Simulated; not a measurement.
**C₄H₆Te: inputs that go wrong**

3 inputs were typed for C₄H₆Te. Each is run as it stands; the log then has to tell whether the result can be used.

Computed with an electronic-structure code, Gaussian basis. Level: the settings change from run to run.

## 1. The molecule

An earlier PBE0-D4 in a triple-zeta def2 set relaxation fixed the geometry. Te takes a core potential in def2 sets; no spin-orbit term is included.

SMILES `C=C[Te]C=C`, 11 atoms, charge 0, spin multiplicity 1.

Atoms are counted from 1 here; the program's logs count them from 0.

Bond lengths: C1–C2 1.325 Å, C1–H6 1.085 Å, C1–H7 1.085 Å, C2–Te3 2.086 Å, C2–H8 1.087 Å, Te3–C4 2.086 Å, C4–C5 1.325 Å, C4–H9 1.087 Å, C5–H10 1.085 Å, C5–H11 1.085 Å. Angles: C2–C1–H6 122.9°, C2–C1–H7 120.5°, H6–C1–H7 116.6°, C1–C2–Te3 125.4°, C1–C2–H8 121.0°, Te3–C2–H8 113.6°, C2–Te3–C4 94.3°, Te3–C4–C5 125.4°, Te3–C4–H9 113.6°, C5–C4–H9 121.0°, C4–C5–H10 120.5°, C4–C5–H11 122.9°, H10–C5–H11 116.6°.

As a file:

```xyz
11
charge 0, multiplicity 1
C     1.0000    2.6442   -0.0593
C     0.4439    1.4506   -0.2087
Te    0.7538   -0.1927    1.0376
C    -0.5552   -1.4336   -0.0095
C    -0.8471   -2.6863    0.3092
H     1.6822    2.8796    0.7505
H     0.7845    3.4434   -0.7605
H    -0.2360    1.2494   -1.0320
H    -1.0004   -0.9596   -0.8800
H    -1.5384   -3.2618   -0.2975
H    -0.4218   -3.1900    1.1706
```

## 2. Input 1

in.yaml reads:

```yaml
crystal:
  periodic: [false, false, false]
  atoms:
    - {symbol: C, position_ang: [0.926201, 2.653917, -0.052730]}
    - {symbol: C, position_ang: [0.785387, 0.162784, 1.040205]}
    - {symbol: Te, position_ang: [0.735387, -0.137216, 0.990205]}
    - {symbol: C, position_ang: [-0.470211, -1.476236, -0.014822]}
    - {symbol: C, position_ang: [-1.094433, -2.535299, 0.356133]}
    - {symbol: H, position_ang: [1.765121, 2.790909, 0.895956]}
    - {symbol: H, position_ang: [0.814191, 3.400137, -0.870129]}
    - {symbol: H, position_ang: [-0.309096, 1.198174, -0.949600]}
    - {symbol: H, position_ang: [-0.991581, -0.966980, -0.868618]}
    - {symbol: H, position_ang: [-1.458185, -3.190948, -0.311158]}
    - {symbol: H, position_ang: [-0.475917, -3.092738, 1.171722]}
basis:
  gaussian: {orbitals: def2-mTZVPP}
hamiltonian: {xc: {name: RPBE}}
output: {forces: true}
```

Run with:

```sh
$ dft run in.yaml --threads 4 --pin off --events-out ev --progress --plain --max-ram 10444MiB
```

The log of the run (excerpt; [...] marks lines left out):

```text
Functional definition: RPBE
  name "RPBE"
  cite "Hammer, Hansen & Nørskov, Phys. Rev. B 59, 7413 (1999) doi:10.1103/PhysRevB.59.7413"
  cite "Perdew, Burke & Ernzerhof, Phys. Rev. Lett. 77, 3865 (1996) doi:10.1103/PhysRevLett.77.3865"
[...]
1444 factors; their error is unknown
[...]
a density is far from that of the atoms, so the factors are made again for it
1509 factors; integrals over basis functions are off by at most 9.9e-4 eV
mean field -9107.32423571 eV, -334.6879924962 hartree, gradient 1.7e-5 eV, S^2 0.000000; 0 other end points of the search recorded, 0 dependent functions left out
[...]
reference -9107.32427721 eV, -334.6879940215 hartree; 27, 27 occupied and 115, 115 virtual orbitals, 1509 factors
Total energy: -9107.32427721 eV, -334.6879940215 hartree
Atom 0 at     0.926201     2.653917    -0.052730 Å, force    -0.602313    -0.214223     3.088784 eV/Å
Atom 1 at     0.785387     0.162784     1.040205 Å, force  2753.859001 16543.142171  2751.588829 eV/Å
Atom 2 at     0.735387    -0.137216     0.990205 Å, force -2752.734747 -16541.420791 -2750.902313 eV/Å
Atom 3 at    -0.470211    -1.476236    -0.014822 Å, force    -1.419107     3.770546    -2.793630 eV/Å
Atom 4 at    -1.094433    -2.535299     0.356133 Å, force     3.616984    -2.451826     4.351128 eV/Å
Atom 5 at     1.765121     2.790909     0.895956 Å, force    -1.323953    -1.019859    -3.304827 eV/Å
Atom 6 at     0.814191     3.400137    -0.870129 Å, force     0.433211    -0.821075     0.369312 eV/Å
Atom 7 at    -0.309096     1.198174    -0.949600 Å, force     1.835202     1.089513     0.647731 eV/Å
Atom 8 at    -0.991581    -0.966980    -0.868618 Å, force     0.367924    -0.022644    -0.584078 eV/Å
Atom 9 at    -1.458185    -3.190948    -0.311158 Å, force    -2.671897    -2.397782    -2.285542 eV/Å
Atom 10 at    -0.475917    -3.092738     1.171722 Å, force    -1.360304     0.345969    -0.175394 eV/Å
Dipole moment:     0.303016    -0.772585     0.628971 e Å
```

It took 6 s on 4 threads of Arm Neoverse V1, shared host; peak memory 0.28 GiB.

Diagnosis: It ended without an error, which proves nothing about the input. One atom was put on top of another. The shortest distance is 0.31 Å (C2–Te3), against 1.08 Å in the relaxed molecule. Its coordinates are also moved off the relaxed structure. Its energy is no property of the relaxed molecule. To mend it, restore the atom's position.

## 3. Input 2

in.yaml reads:

```yaml
crystal:
  periodic: [false, false, false]
  atoms:
    - {symbol: C, position_ang: [0.999972, 2.644175, -0.059256]}
    - {symbol: C, position_ang: [0.443863, 1.450582, -0.208653]}
    - {symbol: Te, position_ang: [0.753772, -0.192735, 1.037627]}
    - {symbol: C, position_ang: [-0.555206, -1.433570, -0.009524]}
    - {symbol: C, position_ang: [-0.847143, -2.686342, 0.309190]}
    - {symbol: H, position_ang: [1.682243, 2.879608, 0.750537]}
    - {symbol: H, position_ang: [0.784454, 3.443430, -0.760547]}
    - {symbol: H, position_ang: [-0.235963, 1.249389, -1.032013]}
    - {symbol: H, position_ang: [-1.000393, -0.959572, -0.879973]}
    - {symbol: H, position_ang: [-1.538383, -3.261815, -0.297516]}
    - {symbol: H, position_ang: [-0.421817, -3.190049, 1.170627]}
basis:
  gaussian: {orbitals: def2-mTZVPP}
hamiltonian: {xc: {name: wPBEh}, pseudopotentials: {relativity: scalar}}
scf: {max_iter: 3}
output: {forces: true}
```

Same command.

The log of the run:

```text
Error: invalid value for `basis.gaussian`: such a run doesn't read scf.max_iter; remove what it names
```

Wall time 0.05 s (4 threads of Arm Neoverse V1, shared host).

What is wrong: Refused before any calculation. The input holds a key that doesn't belong there. 

## 4. Input 3

in.yaml reads:

```yaml
crystal:
  periodic: [false, false, false]
  atoms:
    - {symbol: C, position_ang: [0.999972, 2.644175, -0.059256]}
    - {symbol: C, position_ang: [0.443863, 1.450582, -0.208653]}
    - {symbol: Te, position_ang: [0.753772, -0.192735, 1.037627]}
    - {symbol: C, position_ang: [-0.555206, -1.433570, -0.009524]}
    - {symbol: C, position_ang: [-0.847143, -2.686342, 0.309190]}
    - {symbol: H, position_ang: [1.682243, 2.879608, 0.750537]}
    - {symbol: H, position_ang: [0.784454, 3.443430, -0.760547]}
    - {symbol: H, position_ang: [-0.235963, 1.249389, -1.032013]}
    - {symbol: H, position_ang: [-1.000393, -0.959572, -0.879973]}
    - {symbol: H, position_ang: [-1.538383, -3.261815, -0.297516]}
    - {symbol: H, position_ang: [-0.421817, -3.190049, 1.170627]}
basis:
  gaussian: {orbitals: x2c-TZVPPall, nuclear_model: gaussian}
magnetization: {spin_polarized: true, initial_magnetization: 0}
hamiltonian: {xc: {name: B3LYP-D3}, dispersion: d4}
output: {forces: true}
```

The command is unchanged.

The log of the run:

```text
Error: YAML parse error: error: line 18 column 19: hamiltonian.xc: no functional is named "B3LYP-D3"; the names, which are not case-sensitive, are SVWN5, SPW92, PBE, PBE0, PBEsol, revPBE, revPBE0, RPBE, rPW86-PBE, HSE06, wPBEh, LC-wPBE, HISS, HF, BLYP, B3LYP, B3LYP5, BHLYP, CAM-B3LYP, r2SCAN, r2SCANh, r2SCAN0, r2SCAN50, B97, wB97, wB97X, wB97X-V, B97M-V, wB97M-V, B2PLYP, B2GP-PLYP, PBE0-DH, PBE-QIDH
  --> <input>:18:19
   |
16 |   gaussian: {orbitals: x2c-TZVPPall, nuclear_model: gaussian}
17 | magnetization: {spin_polarized: true, initial_magnetization: 0}
18 | hamiltonian: {xc: {name: B3LYP-D3}, dispersion: d4}
   |                   ^ hamiltonian.xc: no functional is named "B3LYP-D3"; the names, which are not case-sensitive, are SVWN5, SPW92, PBE, PBE0, PBEsol, revPBE, revPBE0, RPBE, rPW86-PBE, HSE06, wPBEh, LC-wPBE, HISS, HF, BLYP, B3LYP, B3LYP5, BHLYP, CAM-B3LYP, r2SCAN, r2SCANh, r2SCAN0, r2SCAN50, B97, wB97, wB97X, wB97X-V, B97M-V, wB97M-V, B2PLYP, B2GP-PLYP, PBE0-DH, PBE-QIDH
19 | output: {forces: true}
   |
```

Run time: 0.05 s. Hardware: 4 threads of Arm Neoverse V1, shared host.

What is wrong: The program refused the input. The method's name isn't one that the program takes here. Fix: name a functional that the program knows.

## 5. How the tries ended

```
input                  level      ended                                                    cause    time
    1       RPBE/def2-mTZVPP  converged                       one atom was put on top of another     6 s
    2      wPBEh/def2-mTZVPP    refused          the input holds a key that doesn't belong there  0.05 s
    3  B3LYP-D3/x2c-TZVPPall    refused  the method's name isn't one that the program takes here  0.05 s
```

**Reading.** 1 converged, 2 refused. A refusal costs next to no computing time. The dangerous case is the input that converges on a wrong geometry, charge, spin, basis or grid: often only a look at the input shows it.
